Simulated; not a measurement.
# GaH₆NSiTe: single points with varied inputs, part 2 of 2

Gaussian basis; the settings change from run to run.

### 7 r2SCANh/STO-3G

Set apart from the defaults: D3(BJ) with three-body dispersion, relativity set to scalar, the search for lower states set to full.

in.yaml

```yaml
crystal:
  periodic: [false, false, false]
  atoms:
    - {symbol: N, position_ang: [-1.678656, 1.160674, -0.361839]}
    - {symbol: Si, position_ang: [-0.513138, -0.065503, -0.556678]}
    - {symbol: Ga, position_ang: [0.473179, -1.256775, 1.228395]}
    - {symbol: Te, position_ang: [2.011313, 0.768995, -0.117650]}
    - {symbol: H, position_ang: [-1.825826, 1.884543, -1.046257]}
    - {symbol: H, position_ang: [-2.000949, 1.427825, 0.553209]}
    - {symbol: H, position_ang: [-0.434127, -0.395673, -2.002318]}
    - {symbol: H, position_ang: [0.232302, -0.626554, 2.641067]}
    - {symbol: H, position_ang: [1.162242, -2.625178, 0.939982]}
    - {symbol: H, position_ang: [2.573669, -0.272363, -1.277912]}
basis:
  gaussian: {orbitals: STO-3G}
hamiltonian: {xc: {name: r2SCANh}, dispersion: d3bjatm, pseudopotentials: {relativity: scalar}}
scf: {lower_state_search: full}
```

Started as:

```console
$ dft run in.yaml --threads 4 --pin off --events-out ev --progress --plain --max-ram 10444MiB
```

Output (excerpt; [...] marks lines left out):

```text
Functional definition: r2SCANh
  name "r2SCANh"
  cite "Bursch, Neugebauer, Ehlert & Grimme, J. Chem. Phys. 156, 134105 (2022) doi:10.1063/5.0086040"
  cite "Furness, Kaplan, Ning, Perdew & Sun, J. Phys. Chem. Lett. 11, 8208 (2020) doi:10.1021/acs.jpclett.0c02405"
  cite "Furness, Kaplan, Ning, Perdew & Sun, J. Phys. Chem. Lett. 11, 9248 (2020) doi:10.1021/acs.jpclett.0c03077"
  parent r2scan
[...]
712 factors; integrals over basis functions are off by at most 5.8e-5 eV
[...]
mean field -243077.17720207 eV, -8932.9214985476 hartree, gradient 2.7e-5 eV, S^2 0.000000; 2 other end points of the search recorded, 0 dependent functions left out
reference -243077.17720903 eV, -8932.9214988033 hartree; 55, 55 occupied and 10, 10 virtual orbitals, 712 factors
Total energy: -243077.26533157 eV, -8932.9247372471 hartree
Relativity: scalar
```

Wall time 3.2 s (4 threads of Intel Xeon 6985P-C at 2.30GHz, shared host); peak memory 0.47 GiB.

### 8 BLYP/ANO-RCC-VTZP

This run has the search for lower states set to off.

in.yaml, as its differences from that of step 7:

```diff
@@ -14,4 +14,5 @@
 basis:
-  gaussian: {orbitals: STO-3G}
-hamiltonian: {xc: {name: r2SCANh}, dispersion: d3bjatm, pseudopotentials: {relativity: scalar}}
-scf: {lower_state_search: full}
+  gaussian: {orbitals: ANO-RCC-VTZP}
+hamiltonian: {xc: {name: BLYP}}
+scf: {lower_state_search: off}
+output: {forces: true}
```

Same command.

Output (excerpt; [...] marks lines left out):

```text
Functional definition: BLYP
  name "BLYP"
  cite "Becke, Phys. Rev. A 38, 3098 (1988) doi:10.1103/PhysRevA.38.3098"
  cite "Lee, Yang & Parr, Phys. Rev. B 37, 785 (1988) doi:10.1103/PhysRevB.37.785"
[...]
1981 factors; their error is unknown
[...]
mean field -247256.80891945 eV, -9086.5201311052 hartree, gradient 3.8e-6 eV, S^2 0.000000; 0 other end points of the search recorded, 0 dependent functions left out
[...]
reference -247256.80938058 eV, -9086.5201480513 hartree; 55, 55 occupied and 204, 204 virtual orbitals, 1981 factors
Total energy: -247256.80938058 eV, -9086.5201480513 hartree
Relativity: scalar
Atom 0 at    -1.678656     1.160674    -0.361839 Å, force    -0.330877     0.142865    -0.012249 eV/Å
Atom 1 at    -0.513138    -0.065503    -0.556678 Å, force     0.131918    -0.584034    -0.121595 eV/Å
Atom 2 at     0.473179    -1.256775     1.228395 Å, force    -0.088994    -0.270683     0.249107 eV/Å
Atom 3 at     2.011313     0.768995    -0.117650 Å, force     0.427474     0.463969     0.156849 eV/Å
Atom 4 at    -1.825826     1.884543    -1.046257 Å, force    -0.094092     0.273190    -0.209941 eV/Å
Atom 5 at    -2.000949     1.427825     0.553209 Å, force    -0.132268     0.126802     0.284176 eV/Å
Atom 6 at    -0.434127    -0.395673    -2.002318 Å, force    -0.028340    -0.010029    -0.090635 eV/Å
Atom 7 at     0.232302    -0.626554     2.641067 Å, force     0.022526    -0.040852    -0.064933 eV/Å
Atom 8 at     1.162242    -2.625178     0.939982 Å, force    -0.038209     0.073197     0.027782 eV/Å
Atom 9 at     2.573669    -0.272363    -1.277912 Å, force     0.130861    -0.174425    -0.218562 eV/Å
Dipole moment:    -0.334557     0.345780    -0.184057 e Å
Checks for a lower state left out: stability, starts, cluster_reference, orbital_swaps, neighbouring_geometries, increment
```

Run time: 4.1 s. Hardware: 4 threads of Intel Xeon 6985P-C at 2.30GHz, shared host; peak memory 0.7 GiB.

Largest force 0.650 eV/Å, dipole 2.47 D.

### 9 B2PLYP/def2-TZVPP

This run has charge +1, multiplicity 2.

in.yaml, as its differences from that of step 8:

```diff
@@ -14,5 +14,6 @@
 basis:
-  gaussian: {orbitals: ANO-RCC-VTZP}
-hamiltonian: {xc: {name: BLYP}}
-scf: {lower_state_search: off}
+  gaussian: {orbitals: def2-TZVPP}
+total_charge: 1
+magnetization: {spin_polarized: true, initial_magnetization: 1}
+hamiltonian: {xc: {name: B2PLYP}}
 output: {forces: true}
```

Same command.

Output (excerpt; [...] marks lines left out):

```text
Functional definition: B2PLYP
  name "B2PLYP"
  cite "Grimme, J. Chem. Phys. 124, 034108 (2006) doi:10.1063/1.2148954"
  cite "Becke, Phys. Rev. A 38, 3098 (1988) doi:10.1103/PhysRevA.38.3098"
  cite "Lee, Yang & Parr, Phys. Rev. B 37, 785 (1988) doi:10.1103/PhysRevB.37.785"
[...]
1682 factors; integrals over basis functions are off by at most 1.3e-3 eV
[...]
mean field -69102.18905541 eV, -2539.4586086403 hartree, gradient 7.7e-6 eV, S^2 0.768967; 3 other end points of the search recorded, 0 dependent functions left out
19 core orbitals not correlated: weight in the atoms' cores, before any rotation towards them, 1.000 or more for the frozen orbitals, at most 0.000 for the correlated occupied ones
reference -69102.18924519 eV, -2539.4586156145 hartree; 22, 21 occupied and 214, 215 virtual orbitals, 1682 factors
second order -33.32020744 eV of doubles, -0.00000000 eV of singles
[...]
Atom 0 at    -1.678656     1.160674    -0.361839 Å, force     0.778329    -0.778892     0.610297 eV/Å
Atom 1 at    -0.513138    -0.065503    -0.556678 Å, force    -0.771697     1.955134    -2.125924 eV/Å
Atom 2 at     0.473179    -1.256775     1.228395 Å, force     1.191885    -1.028514     1.776221 eV/Å
Atom 3 at     2.011313     0.768995    -0.117650 Å, force    -0.185149    -0.172958     0.121524 eV/Å
Atom 4 at    -1.825826     1.884543    -1.046257 Å, force    -0.294461    -0.147572    -0.297874 eV/Å
Atom 5 at    -2.000949     1.427825     0.553209 Å, force    -0.060029     0.173372     0.102006 eV/Å
Atom 6 at    -0.434127    -0.395673    -2.002318 Å, force    -0.042532    -0.205838     0.355228 eV/Å
Atom 7 at     0.232302    -0.626554     2.641067 Å, force    -0.259613     0.019660    -0.370255 eV/Å
Atom 8 at     1.162242    -2.625178     0.939982 Å, force    -0.305404     0.209466    -0.195954 eV/Å
Atom 9 at     2.573669    -0.272363    -1.277912 Å, force    -0.051328    -0.023859     0.024730 eV/Å
Dipole moment:    -0.613185     0.260598    -0.307100 e Å
```

Wall time 30 s (4 threads of Intel Xeon 6985P-C at 2.30GHz, shared host); peak memory 1.4 GiB.

Largest force 2.990 eV/Å, ⟨S²⟩ 0.769.

### 10 r2SCAN50/def2-mTZVP

Options: coordinates scaled by 0.92, a point charge of 1.00 e beside it.

in.yaml

```yaml
crystal:
  periodic: [false, false, false]
  atoms:
    - {symbol: N, position_ang: [-1.544364, 1.067820, -0.332892]}
    - {symbol: Si, position_ang: [-0.472087, -0.060263, -0.512144]}
    - {symbol: Ga, position_ang: [0.435325, -1.156233, 1.130124]}
    - {symbol: Te, position_ang: [1.850408, 0.707475, -0.108238]}
    - {symbol: H, position_ang: [-1.679760, 1.733780, -0.962556]}
    - {symbol: H, position_ang: [-1.840873, 1.313599, 0.508952]}
    - {symbol: H, position_ang: [-0.399397, -0.364019, -1.842132]}
    - {symbol: H, position_ang: [0.213718, -0.576430, 2.429782]}
    - {symbol: H, position_ang: [1.069263, -2.415163, 0.864784]}
    - {symbol: H, position_ang: [2.367775, -0.250574, -1.175679]}
basis:
  gaussian: {orbitals: def2-mTZVP, point_charges: [{charge: 1.00, position_ang: [5.039, 0.982, 0.283]}]}
hamiltonian: {xc: {name: r2SCAN50}}
output: {forces: true}
```

Launched as before.

Output (excerpt; [...] marks lines left out):

```text
Functional definition: r2SCAN50
  name "r2SCAN50"
  cite "Bursch, Neugebauer, Ehlert & Grimme, J. Chem. Phys. 156, 134105 (2022) doi:10.1063/5.0086040"
  cite "Furness, Kaplan, Ning, Perdew & Sun, J. Phys. Chem. Lett. 11, 8208 (2020) doi:10.1021/acs.jpclett.0c02405"
  cite "Furness, Kaplan, Ning, Perdew & Sun, J. Phys. Chem. Lett. 11, 9248 (2020) doi:10.1021/acs.jpclett.0c03077"
  parent r2scan
[...]
1301 factors; integrals over basis functions are off by at most 9.4e-4 eV
[...]
mean field -69134.68813291 eV, -2540.6529277096 hartree, gradient 3.7e-5 eV, S^2 0.000000; 0 other end points of the search recorded, 0 dependent functions left out
[...]
reference -69134.68814118 eV, -2540.6529280135 hartree; 41, 41 occupied and 90, 90 virtual orbitals, 1301 factors
Total energy: -69134.68814118 eV, -2540.6529280135 hartree
Atom 0 at    -1.544364     1.067820    -0.332892 Å, force    -0.902582    -0.459720    -0.223825 eV/Å
Atom 1 at    -0.472087    -0.060263    -0.512144 Å, force    -0.183048    -2.769441    -0.475384 eV/Å
Atom 2 at     0.435325    -1.156233     1.130124 Å, force    -0.240444    -1.107943     0.910821 eV/Å
Atom 3 at     1.850408     0.707475    -0.108238 Å, force     2.661916     3.296229     1.943508 eV/Å
Atom 4 at    -1.679760     1.733780    -0.962556 Å, force    -0.995653     3.277105    -3.178542 eV/Å
Atom 5 at    -1.840873     1.313599     0.508952 Å, force    -1.760169     1.282984     4.174496 eV/Å
Atom 6 at    -0.399397    -0.364019    -1.842132 Å, force     0.411040    -0.592936    -2.538394 eV/Å
Atom 7 at     0.213718    -0.576430     2.429782 Å, force    -0.305618     0.967205     2.016991 eV/Å
Atom 8 at     1.069263    -2.415163     0.864784 Å, force     1.106177    -1.982224    -0.418251 eV/Å
Atom 9 at     2.367775    -0.250574    -1.175679 Å, force     0.991407    -1.889252    -2.206804 eV/Å
Dipole moment:    -1.348764     0.122001    -0.280581 e Å
```

It took 2.4 s on 4 threads of Intel Xeon 6985P-C at 2.30GHz, shared host; peak memory 0.47 GiB.

Largest force 4.709 eV/Å, dipole 6.64 D.

### 11 All runs side by side

```tsv
level	charge	multiplicity	geometry	functions	energy (eV)	time
SPW92/def2-SVP	0	1	relaxed	120	-69414.323	0.65 s
B2GP-PLYP/STO-3G	0	1	relaxed	65	-239293.093	2.1 s
SVWN5/ANO-RCC-VTZP	0	1	shaken	259	-246941.972	2.7 min
rPW86-PBE/ANO-RCC-VTZP	0	1	relaxed	259	-247328.292	86 s
BHLYP/STO-3G	0	1	relaxed	65	-239336.653	0.6 s
r2SCANh/STO-3G	0	1	relaxed	65	-243077.265	3.2 s
BLYP/ANO-RCC-VTZP	0	1	relaxed	259	-247256.809	4.1 s
B2PLYP/def2-TZVPP	1	2	relaxed	255	-69111.186	30 s
r2SCAN50/def2-mTZVP	0	1	scaled, point charge	131	-69134.688	2.4 s
```

### 12 Results

This closing draws on all 2 parts.

```
                                         quantity                        value
                                             runs                            9
                                         quickest          BHLYP/STO-3G, 0.6 s
                                          slowest  SVWN5/ANO-RCC-VTZP, 2.7 min
spread of total energies, same state and geometry                  177914.0 eV
                  dipole, same state and geometry               2.47 to 2.79 D
```

What this shows: SVWN5/ANO-RCC-VTZP took 268 times as long as BHLYP/STO-3G. The jobs differ in tasks and options as well as level. The totals spread over 177914 eV; they can't be compared across methods or bases. Some of these runs are scalar-relativistic and others not, which shifts the totals of all-electron atoms past neon by several eV an atom and more; core potentials, where a basis has them, take the core out of the total altogether. At the PBE0-D4/def2-TZVP geometry and in the same state, the sound runs without point charges leave forces up to 0.81 eV/Å (SPW92/def2-SVP), against 29.5 eV/Å where the atoms were moved.
